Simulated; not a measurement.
# ZnNi: biaxial against axial strain, part 2 of 3

This session takes ZnNi and sets out to map the energy over biaxial and axial strain.

DFT PBEsol, scalar-relativistic, plane waves, PAW. The steps go on from the part before.

**11. p = 0.050, q = 0.050**

input.yaml

```yaml
crystal:
  lattice:
    - [3.053715, 0.0, 0.0]
    - [0.0, 3.053715, 0.0]
    - [0.0, 0.0, 3.053715]
  atoms:
    - { symbol: Zn, position: [0.5, 0.5, 0.5] }
    - { symbol: Ni, position: [0.0, 0.0, 0.0], spin: 0.18 }
basis:
  ecutwfc: 420
kpoints:
  mp_grid: { grid: [16, 16, 16] }
hamiltonian:
  xc: pbesol
scf:
  occupations: { method: gaussian, width: 0.15 }
output:
  forces: true
  stress: true
  eigenvalues: true
  populations: true
magnetization:
  spin_polarized: true
```

Started as:

```bash
$ dft run input.yaml --threads 1 --pin off --max-ram 2560MiB --backend cpu --events-out ev --progress --plain --runs-dir out
```

Standard output, cut to the lines that bear on the results:

```text
[...]
the search or the solves at the SCF's close seem to have found levels that the self-consistency loop had missed (the run counts 2). By its estimate they hold under 1e-12 electrons; where the run keeps them, the occupations were computed again with them
WARN: the starting moments were not kept: the SCF closed with an absolute magnetisation of 6.7e-6 μB, where they sum to 0.18 μB in size (1 site). That is at most 0.1 of that sum. Measured as dr2_m measures the in/out step, that magnetisation stands 1.0e-10 eV from none, at or under the [...]
      -21.934676       0.000000       0.000000
        0.000000     -21.934676       0.000000
        0.000000       0.000000     -21.934676
  P = ⅓ Tr σ = -21.9347 GPa (-219.347 kbar)
--- Band table (eV; the first three rows and the last of 330) ---
  k-point 0 ↑: bands = ["-90.3923", "-50.9446", "-50.9446", "-50.9446", "3.0136", "4.9030", "4.9030", "5.4362", "5.4362", "5.4362", "10.1899", "10.1899", "11.1922", "11.1922", "11.1922", "18.4122", "18.4122", "18.4122", "23.3726", "23.3726"]
[...]
--- Löwdin populations: 2 sites ---
  site symbol       q [e]    m [muB]
     0     Zn     11.2170     0.0000
     1     Ni     18.1138    -0.0000
  spilling = 0.022307 (of n_electrons = 30.000000)
```

Run time: 37 s. Hardware: 1 thread of Arm Neoverse V2, shared host; peak memory 0.45 GiB.

**12. At p = -0.050, q = -0.025**

Changes to input.yaml since step 11:

```diff
@@ -2,5 +2,5 @@
   lattice:
-    - [3.053715, 0.0, 0.0]
-    - [0.0, 3.053715, 0.0]
-    - [0.0, 0.0, 3.053715]
+    - [2.762885, 0.0, 0.0]
+    - [0.0, 2.762885, 0.0]
+    - [0.0, 0.0, 2.8355925]
   atoms:
@@ -21,2 +21,6 @@
   populations: true
+  write_density: true
+  write_potential: true
+  elf: true
+  volumetric_format: npy
 magnetization:
```

Started as:

```bash
$ dft run input.yaml --threads 1 --pin off --max-ram 2560MiB --backend cpu --events-out ev --progress --plain --runs-dir out
```

Standard output, cut to the lines that bear on the results:

```text
Warning: RAYON_NUM_THREADS=1 ignored (pool sized by the plan → 1); use --threads N
[...]
[... 4 set-up lines as earlier in the session ...]
[...]
Crystal: 2 atoms, lattice volume = 21.646 Å³
Basis set: ecut = 420 eV, 437 PW (Γ), exchange–correlation on 40×40×40 points (8 copies of the dense FFT grid, shifted against one another)
[...]
WARN: the starting moments were not kept: the SCF closed with an absolute magnetisation of 9.7e-7 μB, where they sum to 0.18 μB in size (1 site). That is at most 0.1 of that sum. Measured as dr2_m measures the in/out step, that magnetisation stands 2.1e-12 eV from none, at or under the [...]
--- Stress (GPa, compression-positive) ---
       11.169165       0.000000       0.000000
        0.000000      11.169165       0.000000
        0.000000       0.000000      12.315871
  P = ⅓ Tr σ = 11.5514 GPa (115.514 kbar)
--- Band table (eV; the first three rows and the last of 810) ---
  k-point 0 ↑: bands = ["-85.6993", "-46.2531", "-46.2531", "-46.2382", "6.1017", "9.1095", "9.1250", "10.1191", "10.1191", "10.1623", "14.5975", "14.6742", "16.0624", "16.0624", "16.0910", "24.0265", "25.0429", "25.0429", "30.1624", "30.7388"]
[...]
--- Löwdin populations: 2 sites ---
  site symbol       q [e]    m [muB]
     0     Zn     11.1578     0.0000
     1     Ni     18.1650    -0.0000
  spilling = 0.022573 (of n_electrons = 30.000000)
```

Wall time 33 s (1 thread of Arm Neoverse V2, shared host); peak memory 0.55 GiB.

Per atom:

```
atom  Löwdin electrons
 Zn1             11.16
 Ni2             18.16
```

The Löwdin counts miss 0.68 of the 30 electrons, which the atomic orbitals do not span, so they are no charges.

Density in a lattice plane of the grid's cell (edges 2.76 and 2.84 Å, at 0.000 of the third edge), which holds Ni.

Ten even steps from '0' (0.23 e/Å³) to '9' (60.72 e/Å³):
```
764210000000000000001246
443110000000000000001134
211000000000000000000011
000000000000000000000000
000000000000000000000000
000000000000000000000000
000000000000000000000000
000000000000000000000000
000000000000000000000000
000000000000000000000000
000000000000000000000000
000000000000000000000000
000000000000000000000000
000000000000000000000000
000000000000000000000000
000000000000000000000000
211000000000000000000011
443110000000000000001134
764210000000000000001246
986310000000000000001368
```
Columns run along the first of these edges and rows up along the second, over one cell in 24 and 20 even steps from the bottom left corner. Atoms in the plane (fractional): Ni at (0.00, 0.00).

ELF in the same plane.

Ten even steps from ' ' (0.18) to '@' (0.73):
```
%%##**++--::..        ..::..        ..::--++**##
****++==::..        ....::....        ..::==++**
====--::::..        ..::::::..        ..::::--==
::::::....        ....::::::....        ....::::
....              ..::::::::::..              ..
                ..::::::::::::::..              
            ....::::::::::::::::::....          
        ......::::::::::::::::::::::......      
........::::::::::::::::::::::::::::::::::......
......::::::::::::::::::::::::::::::::::::::....
........::::::::::::::::::::::::::::::::::......
        ......::::::::::::::::::::::......      
            ....::::::::::::::::::....          
                ..::::::::::::::..              
....              ..::::::::::..              ..
::::::....        ....::::::....        ....::::
====--::::..        ..::::::..        ..::::--==
****++==::..        ....::....        ..::==++**
%%##**++--::..        ..::..        ..::--++**##
@@%%##++--::..        ..::..        ..::--++##%%
```
Columns run along the first of these edges and rows up along the second, over one cell in 24 and 20 even steps from the bottom left corner. Atoms in the plane (fractional): Ni at (0.00, 0.00).

Both are smooth fields of the valence electrons: close to the nuclei they are not physical.

**13. Point p = -0.050, q = 0.025**

Changes to input.yaml since step 12:

```diff
@@ -4,3 +4,3 @@
     - [0.0, 2.762885, 0.0]
-    - [0.0, 0.0, 2.8355925]
+    - [0.0, 0.0, 2.9810075]
   atoms:
@@ -21,6 +21,2 @@
   populations: true
-  write_density: true
-  write_potential: true
-  elf: true
-  volumetric_format: npy
 magnetization:
```

Started as:

```bash
$ dft run input.yaml --threads 1 --pin off --max-ram 2560MiB --backend cpu --events-out ev --progress --plain --runs-dir out
```

Standard output, cut to the lines that bear on the results:

```text
[...]
WARN: the starting moments were not kept: the SCF closed with an absolute magnetisation of 5.6e-7 μB, where they sum to 0.18 μB in size (1 site). That is at most 0.1 of that sum. Measured as dr2_m measures the in/out step, that magnetisation stands 3.7e-13 eV from none, at or under the [...]
SCF converged after 12 iterations
Magnetization: -0.0000 μB (15.0000 up, 15.0000 down)
Absolute magnetization: 0.0000 μB (∫|ρ↑−ρ↓|, with the PAW one-centre terms)
Spin contamination: 0.0000 ħ² per cell (⟨S²⟩ above its minimum at these occupations)
[...]
        0.646551       0.000000       0.000000
        0.000000       0.646551       0.000000
        0.000000       0.000000       2.931161
  P = ⅓ Tr σ = 1.4081 GPa (14.081 kbar)
--- Band table (eV; the first three rows and the last of 810) ---
  k-point 0 ↑: bands = ["-86.6628", "-47.2156", "-47.2156", "-47.1990", "5.4565", "8.2560", "8.2984", "9.1624", "9.1624", "9.2667", "13.6217", "13.7853", "15.0509", "15.0509", "15.1428", "21.5949", "24.4126", "24.4126", "27.8315", "29.7830"]
[...]
--- Löwdin populations: 2 sites ---
  site symbol       q [e]    m [muB]
     0     Zn     11.1713     0.0000
     1     Ni     18.1517    -0.0000
  spilling = 0.022565 (of n_electrons = 30.000000)
```

It took 31 s on 1 thread of Arm Neoverse V2, shared host; peak memory 0.56 GiB.

**14. Point p = -0.025, q = -0.050**

Changes to input.yaml since step 13:

```diff
@@ -2,5 +2,5 @@
   lattice:
-    - [2.762885, 0.0, 0.0]
-    - [0.0, 2.762885, 0.0]
-    - [0.0, 0.0, 2.9810075]
+    - [2.8355925, 0.0, 0.0]
+    - [0.0, 2.8355925, 0.0]
+    - [0.0, 0.0, 2.762885]
   atoms:
```

Started as:

```bash
$ dft run input.yaml --threads 1 --pin off --max-ram 2560MiB --backend cpu --events-out ev --progress --plain --runs-dir out
```

Standard output, cut to the lines that bear on the results:

```text
[...]
WARN: the starting moments were not kept: the SCF closed with an absolute magnetisation of 4.9e-7 μB, where they sum to 0.18 μB in size (1 site). That is at most 0.1 of that sum. Measured as dr2_m measures the in/out step, that magnetisation stands 4.2e-13 eV from none, at or under the [...]
SCF converged after 12 iterations
Magnetization: -0.0000 μB (15.0000 up, 15.0000 down)
Absolute magnetization: 0.0000 μB (∫|ρ↑−ρ↓|, with the PAW one-centre terms)
Spin contamination: 0.0000 ħ² per cell (⟨S²⟩ above its minimum at these occupations)
[...]
        6.283424       0.000000       0.000000
        0.000000       6.283424       0.000000
        0.000000       0.000000       5.489579
  P = ⅓ Tr σ = 6.0188 GPa (60.188 kbar)
--- Band table (eV; the first three rows and the last of 810) ---
  k-point 0 ↑: bands = ["-86.2024", "-46.7630", "-46.7455", "-46.7455", "5.7634", "8.6732", "8.6928", "9.6118", "9.6550", "9.6550", "14.1173", "14.1979", "15.5289", "15.5579", "15.5579", "23.6951", "23.6951", "24.7119", "29.4829", "29.8844"]
[...]
--- Löwdin populations: 2 sites ---
  site symbol       q [e]    m [muB]
     0     Zn     11.1626     0.0000
     1     Ni     18.1594    -0.0000
  spilling = 0.022599 (of n_electrons = 30.000000)
```

Run time: 30 s. Hardware: 1 thread of Arm Neoverse V2, shared host; peak memory 0.55 GiB.

**15. At p = -0.025, q = 0.000**

Changes to input.yaml since step 14:

```diff
@@ -4,3 +4,3 @@
     - [0.0, 2.8355925, 0.0]
-    - [0.0, 0.0, 2.762885]
+    - [0.0, 0.0, 2.9083]
   atoms:
```

Started as:

```bash
$ dft run input.yaml --threads 1 --pin off --max-ram 2560MiB --backend cpu --events-out ev --progress --plain --runs-dir out
```

Standard output, cut to the lines that bear on the results:

```text
[...]
WARN: the starting moments were not kept: the SCF closed with an absolute magnetisation of 6.8e-7 μB, where they sum to 0.18 μB in size (1 site). That is at most 0.1 of that sum. Measured as dr2_m measures the in/out step, that magnetisation stands 9.6e-13 eV from none, at or under the [...]
SCF converged after 12 iterations
Magnetization: -0.0000 μB (15.0000 up, 15.0000 down)
Absolute magnetization: 0.0000 μB (∫|ρ↑−ρ↓|, with the PAW one-centre terms)
Spin contamination: 0.0000 ħ² per cell (⟨S²⟩ above its minimum at these occupations)
[...]
       -3.428377       0.000000       0.000000
        0.000000      -3.428377       0.000000
        0.000000       0.000000      -2.495120
  P = ⅓ Tr σ = -3.1173 GPa (-31.173 kbar)
--- Band table (eV; the first three rows and the last of 810) ---
  k-point 0 ↑: bands = ["-87.1597", "-47.7136", "-47.7136", "-47.6990", "5.1259", "7.8404", "7.8576", "8.6881", "8.6881", "8.7230", "13.2174", "13.2813", "14.5439", "14.5439", "14.5709", "22.1347", "23.0719", "23.0719", "27.9720", "28.5258"]
[...]
--- Löwdin populations: 2 sites ---
  site symbol       q [e]    m [muB]
     0     Zn     11.1728     0.0000
     1     Ni     18.1480    -0.0000
  spilling = 0.022641 (of n_electrons = 30.000000)
```

Run time: 30 s. Hardware: 1 thread of Arm Neoverse V2, shared host; peak memory 0.56 GiB.

**16. Point p = -0.025, q = 0.050**

Changes to input.yaml since step 15:

```diff
@@ -4,3 +4,3 @@
     - [0.0, 2.8355925, 0.0]
-    - [0.0, 0.0, 2.9083]
+    - [0.0, 0.0, 3.053715]
   atoms:
```

Started as:

```bash
$ dft run input.yaml --threads 1 --pin off --max-ram 2560MiB --backend cpu --events-out ev --progress --plain --runs-dir out
```

Standard output, cut to the lines that bear on the results:

```text
[...]
WARN: the starting moments were not kept: the SCF closed with an absolute magnetisation of 2.8e-7 μB, where they sum to 0.18 μB in size (1 site). That is at most 0.1 of that sum. Measured as dr2_m measures the in/out step, that magnetisation stands 1.7e-13 eV from none, at or under the [...]
SCF converged after 13 iterations
Magnetization: 0.0000 μB (15.0000 up, 15.0000 down)
Absolute magnetization: 0.0000 μB (∫|ρ↑−ρ↓|, with the PAW one-centre terms)
Spin contamination: 0.0000 ħ² per cell (⟨S²⟩ above its minimum at these occupations)
[...]
      -10.596119      -0.000000      -0.000000
       -0.000000     -10.596119      -0.000000
       -0.000000      -0.000000      -8.601156
  P = ⅓ Tr σ = -9.9311 GPa (-99.311 kbar)
--- Band table (eV; the first three rows and the last of 810) ---
  k-point 0 ↑: bands = ["-88.0282", "-48.5831", "-48.5831", "-48.5630", "4.5520", "7.0478", "7.0942", "7.8143", "7.8143", "7.8987", "12.3430", "12.4799", "13.6325", "13.6325", "13.7168", "19.9126", "22.5130", "22.5130", "25.7476", "27.6685"]
[...]
--- Löwdin populations: 2 sites ---
  site symbol       q [e]    m [muB]
     0     Zn     11.1866    -0.0000
     1     Ni     18.1364     0.0000
  spilling = 0.022568 (of n_electrons = 30.000000)
```

Run time: 34 s. Hardware: 1 thread of Arm Neoverse V2, shared host; peak memory 0.57 GiB.

**17. At p = 0.000, q = -0.025**

Changes to input.yaml since step 16:

```diff
@@ -2,5 +2,5 @@
   lattice:
-    - [2.8355925, 0.0, 0.0]
-    - [0.0, 2.8355925, 0.0]
-    - [0.0, 0.0, 3.053715]
+    - [2.9083, 0.0, 0.0]
+    - [0.0, 2.9083, 0.0]
+    - [0.0, 0.0, 2.8355925]
   atoms:
```

Started as:

```bash
$ dft run input.yaml --threads 1 --pin off --max-ram 2560MiB --backend cpu --events-out ev --progress --plain --runs-dir out
```

Standard output, cut to the lines that bear on the results:

```text
Warning: RAYON_NUM_THREADS=1 ignored (pool sized by the plan → 1); use --threads N
[...]
[... 4 set-up lines as earlier in the session ...]
[...]
Crystal: 2 atoms, lattice volume = 23.984 Å³
Basis set: ecut = 420 eV, 461 PW (Γ), exchange–correlation on 40×40×40 points (8 copies of the dense FFT grid, shifted against one another)
[...]
WARN: the starting moments were not kept: the SCF closed with an absolute magnetisation of 2.7e-6 μB, where they sum to 0.18 μB in size (1 site). That is at most 0.1 of that sum. Measured as dr2_m measures the in/out step, that magnetisation stands 1.4e-11 eV from none, at or under the [...]
--- Stress (GPa, compression-positive) ---
       -6.610262       0.000000       0.000000
        0.000000      -6.610262       0.000000
        0.000000       0.000000      -7.294673
  P = ⅓ Tr σ = -6.8384 GPa (-68.384 kbar)
--- Band table (eV; the first three rows and the last of 810) ---
  k-point 0 ↑: bands = ["-87.6129", "-48.1734", "-48.1564", "-48.1564", "4.8255", "7.4371", "7.4576", "8.2261", "8.2611", "8.2611", "12.7857", "12.8534", "14.0636", "14.0908", "14.0908", "21.8413", "21.8413", "22.7787", "27.3792", "27.7154"]
[...]
--- Löwdin populations: 2 sites ---
  site symbol       q [e]    m [muB]
     0     Zn     11.1780     0.0000
     1     Ni     18.1430    -0.0000
  spilling = 0.022634 (of n_electrons = 30.000000)
```

It took 31 s on 1 thread of Arm Neoverse V2, shared host; peak memory 0.57 GiB.

**18. p = 0.000, q = 0.025**

Changes to input.yaml since step 17:

```diff
@@ -4,3 +4,3 @@
     - [0.0, 2.9083, 0.0]
-    - [0.0, 0.0, 2.8355925]
+    - [0.0, 0.0, 2.9810075]
   atoms:
@@ -21,2 +21,6 @@
   populations: true
+  write_density: true
+  write_potential: true
+  elf: true
+  volumetric_format: npy
 magnetization:
```

Started as:

```bash
$ dft run input.yaml --threads 1 --pin off --max-ram 2560MiB --backend cpu --events-out ev --progress --plain --runs-dir out
```

Standard output, cut to the lines that bear on the results:

```text
[...]
WARN: the starting moments were not kept: the SCF closed with an absolute magnetisation of 2.0e-6 μB, where they sum to 0.18 μB in size (1 site). That is at most 0.1 of that sum. Measured as dr2_m measures the in/out step, that magnetisation stands 9.7e-12 eV from none, at or under the [...]
SCF converged after 12 iterations
Magnetization: -0.0000 μB (15.0000 up, 15.0000 down)
Absolute magnetization: 0.0000 μB (∫|ρ↑−ρ↓|, with the PAW one-centre terms)
Spin contamination: 0.0000 ħ² per cell (⟨S²⟩ above its minimum at these occupations)
[...]
      -13.151363       0.000000       0.000000
        0.000000     -13.151363       0.000000
        0.000000       0.000000     -12.387955
  P = ⅓ Tr σ = -12.8969 GPa (-128.969 kbar)
--- Band table (eV; the first three rows and the last of 810) ---
  k-point 0 ↑: bands = ["-88.4755", "-49.0299", "-49.0299", "-49.0161", "4.2584", "6.6660", "6.6838", "7.3789", "7.3789", "7.4072", "11.9758", "12.0293", "13.1769", "13.1769", "13.2022", "20.4236", "21.2883", "21.2883", "25.9743", "26.5209"]
[...]
--- Löwdin populations: 2 sites ---
  site symbol       q [e]    m [muB]
     0     Zn     11.1887     0.0000
     1     Ni     18.1332    -0.0000
  spilling = 0.022600 (of n_electrons = 30.000000)
```

Run time: 34 s. Hardware: 1 thread of Arm Neoverse V2, shared host; peak memory 0.58 GiB.

Per atom:

```
atom  Löwdin electrons
 Zn1             11.19
 Ni2             18.13
```

The Löwdin counts miss 0.68 of the 30 electrons, which the atomic orbitals do not span, so they are no charges.

Density in a lattice plane of the grid's cell (edges 2.91 and 2.98 Å, at 0.000 of the third edge), which holds Ni.

Ten even steps from '0' (0.16 e/Å³) to '9' (60.78 e/Å³):
```
764210000000000000001246
432100000000000000000123
211000000000000000000011
000000000000000000000000
000000000000000000000000
000000000000000000000000
000000000000000000000000
000000000000000000000000
000000000000000000000000
000000000000000000000000
000000000000000000000000
000000000000000000000000
000000000000000000000000
000000000000000000000000
000000000000000000000000
000000000000000000000000
211000000000000000000011
432100000000000000000123
764210000000000000001246
985310000000000000001358
```
Columns run along the first of these edges and rows up along the second, over one cell in 24 and 20 even steps from the bottom left corner. Atoms in the plane (fractional): Ni at (0.00, 0.00).

ELF in the same plane.

Ten even steps from '0' (0.15) to '9' (0.73):
```
876532100012221000123567
665421000012221000012456
443221000012221000012234
222110000112221100001122
110000001122222110000001
000000011222222211000000
000001112222222221110000
000111222222222222211100
111122222222222222222111
122222222222222222222222
111122222222222222222111
000111222222222222211100
000001112222222221110000
000000011222222211000000
110000001122222110000001
222110000112221100001122
443221000012221000012234
665421000012221000012456
876532100012221000123567
997532100011211000123579
```
Columns run along the first of these edges and rows up along the second, over one cell in 24 and 20 even steps from the bottom left corner. Atoms in the plane (fractional): Ni at (0.00, 0.00).

Both are smooth fields of the valence electrons: close to the nuclei they are not physical.

**19. At p = 0.025, q = -0.050**

Changes to input.yaml since step 18:

```diff
@@ -2,5 +2,5 @@
   lattice:
-    - [2.9083, 0.0, 0.0]
-    - [0.0, 2.9083, 0.0]
-    - [0.0, 0.0, 2.9810075]
+    - [2.9810075, 0.0, 0.0]
+    - [0.0, 2.9810075, 0.0]
+    - [0.0, 0.0, 2.762885]
   atoms:
@@ -21,6 +21,2 @@
   populations: true
-  write_density: true
-  write_potential: true
-  elf: true
-  volumetric_format: npy
 magnetization:
```

Started as:

```bash
$ dft run input.yaml --threads 1 --pin off --max-ram 2560MiB --backend cpu --events-out ev --progress --plain --runs-dir out
```

Standard output, cut to the lines that bear on the results:

```text
[...]
WARN: the starting moments were not kept: the SCF closed with an absolute magnetisation of 1.0e-7 μB, where they sum to 0.18 μB in size (1 site). That is at most 0.1 of that sum. Measured as dr2_m measures the in/out step, that magnetisation stands 1.7e-14 eV from none, at or under the [...]
SCF converged after 13 iterations
Magnetization: -0.0000 μB (15.0000 up, 15.0000 down)
Absolute magnetization: 0.0000 μB (∫|ρ↑−ρ↓|, with the PAW one-centre terms)
Spin contamination: 0.0000 ħ² per cell (⟨S²⟩ above its minimum at these occupations)
[...]
      -10.090075       0.000000       0.000000
        0.000000     -10.090075       0.000000
        0.000000       0.000000      -9.225988
  P = ⅓ Tr σ = -9.8020 GPa (-98.020 kbar)
--- Band table (eV; the first three rows and the last of 810) ---
  k-point 0 ↑: bands = ["-88.0160", "-48.5753", "-48.5588", "-48.5588", "4.5519", "7.0293", "7.0994", "7.7668", "7.8719", "7.8719", "12.3300", "12.5098", "13.6013", "13.7061", "13.7061", "20.7108", "20.7108", "23.5308", "26.3241", "26.6933"]
[...]
--- Löwdin populations: 2 sites ---
  site symbol       q [e]    m [muB]
     0     Zn     11.1851     0.0000
     1     Ni     18.1403    -0.0000
  spilling = 0.022489 (of n_electrons = 30.000000)
```

It took 33 s on 1 thread of Arm Neoverse V2, shared host; peak memory 0.57 GiB.

(Part 2 of 3 ends here.)
